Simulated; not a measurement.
**CH₄GaNO: single points with varied inputs**

Aim: run CH₄GaNO under a spread of inputs, and see what each costs and gives.

The runs use an electronic-structure code, Gaussian basis; the settings change from run to run.

**1. The relaxed structure**

The geometry comes from an earlier relaxation with PBE0-D4 in a triple-zeta def2 set; it is a stationary point, not always the lowest conformer.

SMILES `[NH2][GaH][CH]=O`, 8 atoms, charge 0, spin multiplicity 1.

Atoms are counted from 1 here; the program's logs count them from 0.

Bond lengths: N1–Ga2 1.806 Å, N1–H5 1.007 Å, N1–H6 1.005 Å, Ga2–C3 2.032 Å, Ga2–H7 1.561 Å, C3–O4 1.206 Å, C3–H8 1.118 Å. Angles: Ga2–N1–H5 121.4°, Ga2–N1–H6 125.9°, H5–N1–H6 112.6°, N1–Ga2–C3 110.0°, N1–Ga2–H7 121.0°, C3–Ga2–H7 129.0°, Ga2–C3–O4 119.0°, Ga2–C3–H8 122.4°, O4–C3–H8 118.6°.

Coordinates:

```xyz
8
CH4GaNO
N    -0.7086    1.2769   -0.5289
Ga    0.7376    0.3440    0.0170
C     0.1923   -1.5457    0.5256
O    -0.9665   -1.8658    0.4315
H    -1.6247    0.8599   -0.5508
H    -0.7124    2.2345   -0.8330
H     2.1542    0.9999    0.0478
H     0.9281   -2.3038    0.8907
```

**2. r2SCAN0/def2-mTZVPP**

Options: atoms shaken by 0.08 Å, D3(BJ) dispersion.

File in.yaml:

```yaml
crystal:
  periodic: [false, false, false]
  atoms:
    - {symbol: N, position_ang: [-0.807543, 1.186061, -0.599530]}
    - {symbol: Ga, position_ang: [0.697444, 0.357158, 0.186497]}
    - {symbol: C, position_ang: [0.225971, -1.705030, 0.484403]}
    - {symbol: O, position_ang: [-1.067016, -1.942876, 0.451301]}
    - {symbol: H, position_ang: [-1.667044, 0.686370, -0.430789]}
    - {symbol: H, position_ang: [-0.887112, 2.339630, -0.759417]}
    - {symbol: H, position_ang: [2.076517, 1.093621, 0.022433]}
    - {symbol: H, position_ang: [0.733113, -2.419084, 0.982419]}
basis:
  gaussian: {orbitals: def2-mTZVPP}
hamiltonian: {xc: {name: r2SCAN0}, dispersion: d3bj}
output: {forces: true}
```

Run with:

```
$ dft run in.yaml --threads 2 --pin off --events-out ev --progress --plain --max-ram 4352MiB
```

Log, shortened:

```text
Warning: the engine holds no damping parameters fitted to this dispersion correction and functional, so the run takes those fitted to r2scan0 beside the three-body term, which d3bj leaves out (hamiltonian.dispersion, under Limitations)
Functional definition: r2SCAN0
  name "r2SCAN0"
  cite "Bursch, Neugebauer, Ehlert & Grimme, J. Chem. Phys. 156, 134105 (2022) doi:10.1063/5.0086040"
  cite "Furness, Kaplan, Ning, Perdew & Sun, J. Phys. Chem. Lett. 11, 8208 (2020) doi:10.1021/acs.jpclett.0c02405"
  cite "Furness, Kaplan, Ning, Perdew & Sun, J. Phys. Chem. Lett. 11, 9248 (2020) doi:10.1021/acs.jpclett.0c03077"
  parent r2scan
[...]
1130 factors; integrals over basis functions are off by at most 1.2e-3 eV
[...]
mean field -57012.71064326 eV, -2095.1784715367 hartree, gradient 3.4e-5 eV, S^2 0.000000; 0 other end points of the search recorded, 0 dependent functions left out
[...]
reference -57012.71065158 eV, -2095.1784718424 hartree; 28, 28 occupied and 95, 95 virtual orbitals, 1130 factors
Total energy: -57012.75177069 eV, -2095.1799829417 hartree
Atom 0 at    -0.807543     1.186061    -0.599530 Å, force     1.354420     3.296578     0.230357 eV/Å
Atom 1 at     0.697444     0.357158     0.186497 Å, force    -0.984684    -0.342042    -1.532387 eV/Å
Atom 2 at     0.225971    -1.705030     0.484403 Å, force    -8.208361     3.117552    -0.662967 eV/Å
Atom 3 at    -1.067016    -1.942876     0.451301 Å, force     5.869805     1.122755    -0.361556 eV/Å
Atom 4 at    -1.667044     0.686370    -0.430789 Å, force    -0.280790     0.576273    -0.159437 eV/Å
Atom 5 at    -0.887112     2.339630    -0.759417 Å, force     0.010544    -4.839172     0.841835 eV/Å
Atom 6 at     2.076517     1.093621     0.022433 Å, force    -0.203697    -0.180660     0.357229 eV/Å
Atom 7 at     0.733113    -2.419084     0.982419 Å, force     2.442762    -2.751285     1.286926 eV/Å
Dipole moment:     0.403601     0.310876     0.204125 e Å
```

Run time: 3.2 s. Hardware: 2 threads of Intel Xeon Platinum 8488C, shared host; peak memory 0.28 GiB.

Largest force 8.805 eV/Å, dipole 2.64 D.

**3. SPW92/aug-pcseg-2**

This run has charge +1, multiplicity 2, relativity set to none.

File in.yaml:

```yaml
crystal:
  periodic: [false, false, false]
  atoms:
    - {symbol: N, position_ang: [-0.708614, 1.276865, -0.528935]}
    - {symbol: Ga, position_ang: [0.737648, 0.344025, 0.017034]}
    - {symbol: C, position_ang: [0.192272, -1.545702, 0.525625]}
    - {symbol: O, position_ang: [-0.966459, -1.865789, 0.431540]}
    - {symbol: H, position_ang: [-1.624698, 0.859928, -0.550757]}
    - {symbol: H, position_ang: [-0.712430, 2.234544, -0.833047]}
    - {symbol: H, position_ang: [2.154202, 0.999933, 0.047811]}
    - {symbol: H, position_ang: [0.928078, -2.303804, 0.890730]}
basis:
  gaussian: {orbitals: aug-pcseg-2}
total_charge: 1
magnetization: {spin_polarized: true, initial_magnetization: 1}
hamiltonian: {xc: {name: SPW92}, pseudopotentials: {relativity: none}}
output: {forces: true}
```

Launched as before.

Log, shortened:

```text
Functional definition: SPW92
  name "SPW92"
  cite "Dirac, Proc. Camb. Phil. Soc. 26, 376 (1930) doi:10.1017/S0305004100016108"
  cite "Slater, Phys. Rev. 81, 385 (1951) doi:10.1103/PhysRev.81.385"
  cite "Perdew & Wang, Phys. Rev. B 45, 13244 (1992) doi:10.1103/PhysRevB.45.13244"
[...]
1271 factors; their error is unknown
[...]
mean field -56892.16062928 eV, -2090.7483402345 hartree, gradient 1.3e-5 eV, S^2 0.752268; 6 other end points of the search recorded, 0 dependent functions left out
[...]
reference -56892.16068240 eV, -2090.7483421866 hartree; 28, 27 occupied and 261, 262 virtual orbitals, 1271 factors
Total energy: -56892.16068240 eV, -2090.7483421866 hartree
Atom 0 at    -0.708614     1.276865    -0.528935 Å, force     0.603709    -1.188407     0.264412 eV/Å
Atom 1 at     0.737648     0.344025     0.017034 Å, force     0.094299     1.479585    -0.375334 eV/Å
Atom 2 at     0.192272    -1.545702     0.525625 Å, force    -2.419672    -1.155952     0.279099 eV/Å
Atom 3 at    -0.966459    -1.865789     0.431540 Å, force     1.989019     0.794732    -0.073853 eV/Å
Atom 4 at    -1.624698     0.859928    -0.550757 Å, force    -0.687345    -0.181555    -0.149421 eV/Å
Atom 5 at    -0.712430     2.234544    -0.833047 Å, force     0.095415     0.817774     0.022166 eV/Å
Atom 6 at     2.154202     0.999933     0.047811 Å, force    -0.061897    -0.512120    -0.007504 eV/Å
Atom 7 at     0.928078    -2.303804     0.890730 Å, force     0.386472    -0.054057     0.040434 eV/Å
Dipole moment:     0.137491    -0.171510     0.076345 e Å
```

Run time: 12 s. Hardware: 2 threads of Intel Xeon Platinum 8488C, shared host; peak memory 1.1 GiB.

Largest force 2.696 eV/Å, ⟨S²⟩ 0.752.

**4. r2SCANh/aug-cc-pVTZ**

This run has unrestricted orbitals.

Edit in.yaml of step 3 so:

```diff
@@ -12,6 +12,4 @@
 basis:
-  gaussian: {orbitals: aug-pcseg-2}
-total_charge: 1
-magnetization: {spin_polarized: true, initial_magnetization: 1}
-hamiltonian: {xc: {name: SPW92}, pseudopotentials: {relativity: none}}
-output: {forces: true}
+  gaussian: {orbitals: aug-cc-pVTZ}
+magnetization: {spin_polarized: true, initial_magnetization: 0}
+hamiltonian: {xc: {name: r2SCANh}}
```

Same command.

Log, shortened:

```text
Functional definition: r2SCANh
  name "r2SCANh"
  cite "Bursch, Neugebauer, Ehlert & Grimme, J. Chem. Phys. 156, 134105 (2022) doi:10.1063/5.0086040"
  cite "Furness, Kaplan, Ning, Perdew & Sun, J. Phys. Chem. Lett. 11, 8208 (2020) doi:10.1021/acs.jpclett.0c02405"
  cite "Furness, Kaplan, Ning, Perdew & Sun, J. Phys. Chem. Lett. 11, 9248 (2020) doi:10.1021/acs.jpclett.0c03077"
  parent r2scan
[...]
1335 factors; their error is unknown
[...]
mean field -57016.28028074 eV, -2095.3096532945 hartree, gradient 6.3e-5 eV, S^2 0.000000; 0 other end points of the search recorded, 0 dependent functions left out
reference -57016.28030494 eV, -2095.3096541839 hartree; 28, 28 occupied and 261, 261 virtual orbitals, 1335 factors
Total energy: -57016.28030494 eV, -2095.3096541839 hartree
```

It took 16 s on 2 threads of Intel Xeon Platinum 8488C, shared host; peak memory 1.1 GiB.

⟨S²⟩ 0.000.

**5. r2SCAN50/STO-3G**

This run has D3(BJ) dispersion.

Edit in.yaml of step 4 so:

```diff
@@ -12,4 +12,4 @@
 basis:
-  gaussian: {orbitals: aug-cc-pVTZ}
-magnetization: {spin_polarized: true, initial_magnetization: 0}
-hamiltonian: {xc: {name: r2SCANh}}
+  gaussian: {orbitals: STO-3G}
+hamiltonian: {xc: {name: r2SCAN50}, dispersion: d3bj}
+output: {forces: true}
```

Launched as before.

Log, shortened:

```text
Warning: the engine holds no damping parameters fitted to this dispersion correction and functional, so the run takes those fitted to r2scan50 beside the three-body term, which d3bj leaves out (hamiltonian.dispersion, under Limitations)
Functional definition: r2SCAN50
  name "r2SCAN50"
  cite "Bursch, Neugebauer, Ehlert & Grimme, J. Chem. Phys. 156, 134105 (2022) doi:10.1063/5.0086040"
  cite "Furness, Kaplan, Ning, Perdew & Sun, J. Phys. Chem. Lett. 11, 8208 (2020) doi:10.1021/acs.jpclett.0c02405"
  cite "Furness, Kaplan, Ning, Perdew & Sun, J. Phys. Chem. Lett. 11, 9248 (2020) doi:10.1021/acs.jpclett.0c03077"
  parent r2scan
[...]
446 factors; integrals over basis functions are off by at most 6.1e-5 eV
[...]
mean field -56339.78633920 eV, -2070.4489594869 hartree, gradient 7.2e-5 eV, S^2 0.000000; 0 other end points of the search recorded, 0 dependent functions left out
[...]
reference -56339.78634263 eV, -2070.4489596131 hartree; 28, 28 occupied and 9, 9 virtual orbitals, 446 factors
Total energy: -56339.83288071 eV, -2070.4506698559 hartree
Atom 0 at    -0.708614     1.276865    -0.528935 Å, force     6.504087    -4.473159     2.542010 eV/Å
Atom 1 at     0.737648     0.344025     0.017034 Å, force    -2.509096     2.920459    -1.370485 eV/Å
Atom 2 at     0.192272    -1.545702     0.525625 Å, force     3.263927     3.146533    -0.451066 eV/Å
Atom 3 at    -0.966459    -1.865789     0.431540 Å, force    -3.364660    -1.238887    -0.174224 eV/Å
Atom 4 at    -1.624698     0.859928    -0.550757 Å, force    -0.953373    -0.221370    -0.091831 eV/Å
Atom 5 at    -0.712430     2.234544    -0.833047 Å, force    -0.116479     0.955868    -0.323714 eV/Å
Atom 6 at     2.154202     0.999933     0.047811 Å, force    -2.988813    -1.278088    -0.099214 eV/Å
Atom 7 at     0.928078    -2.303804     0.890730 Å, force     0.164407     0.188643    -0.031475 eV/Å
Dipole moment:     0.001504     0.333149    -0.105535 e Å
```

Run time: 1.4 s. Hardware: 2 threads of Intel Xeon Platinum 8488C, shared host.

Largest force 8.293 eV/Å, dipole 1.68 D.

**6. B97M-V/cc-pVTZ**

Set apart from the defaults: atoms shaken by 0.15 Å.

File in.yaml:

```yaml
crystal:
  periodic: [false, false, false]
  atoms:
    - {symbol: N, position_ang: [-0.547822, 1.254605, -0.661850]}
    - {symbol: Ga, position_ang: [0.638666, 0.167839, -0.080917]}
    - {symbol: C, position_ang: [0.008839, -1.676055, 0.675841]}
    - {symbol: O, position_ang: [-1.026677, -1.827364, 0.306786]}
    - {symbol: H, position_ang: [-1.256605, 0.862612, -0.609143]}
    - {symbol: H, position_ang: [-0.575757, 2.122025, -1.105872]}
    - {symbol: H, position_ang: [2.273542, 0.991644, -0.078914]}
    - {symbol: H, position_ang: [0.802927, -1.988125, 0.683434]}
basis:
  gaussian: {orbitals: cc-pVTZ}
hamiltonian: {xc: {name: B97M-V}}
```

Same command.

Log, shortened:

```text
Functional definition: B97M-V
  name "B97M-V"
  cite "Mardirossian & Head-Gordon, J. Chem. Phys. 142, 074111 (2015) doi:10.1063/1.4907719"
  cite "Becke, J. Chem. Phys. 107, 8554 (1997) doi:10.1063/1.475007"
  cite "Vydrov & Van Voorhis, J. Chem. Phys. 133, 244103 (2010) doi:10.1063/1.3521275"
  # Of w^i u^j: cxij and so on, Table III.
[...]
  gx(w, u) = cx00 + cx01*u + cx02*u^2 + (cx10 + cx11*u)*w
  gss(w, u) = css00 + css02*u^2 + css10*w + (css32*w^3 + css42*w^4)*u^2
  gos(w, u) = cos00 + cos01*u + cos03*u^3 + cos10*w + cos32*w^3*u^2
[...]
      + integral(e_c_pw_mod_opposite_spin*gos(b97_w_opposite, b97_u_opposite)) + vv10(b, c)
1109 factors; their error is unknown
[...]
mean field -57003.08587077 eV, -2094.8247676713 hartree, gradient 3.5e-5 eV, S^2 0.000000; 0 other end points of the search recorded, 0 dependent functions left out
reference -57003.08593112 eV, -2094.8247698893 hartree; 28, 28 occupied and 161, 161 virtual orbitals, 1109 factors
Total energy: -57003.08593112 eV, -2094.8247698893 hartree
```

Run time: 6 s. Hardware: 2 threads of Intel Xeon Platinum 8488C, shared host; peak memory 0.29 GiB.

[end of part 1 of 2]
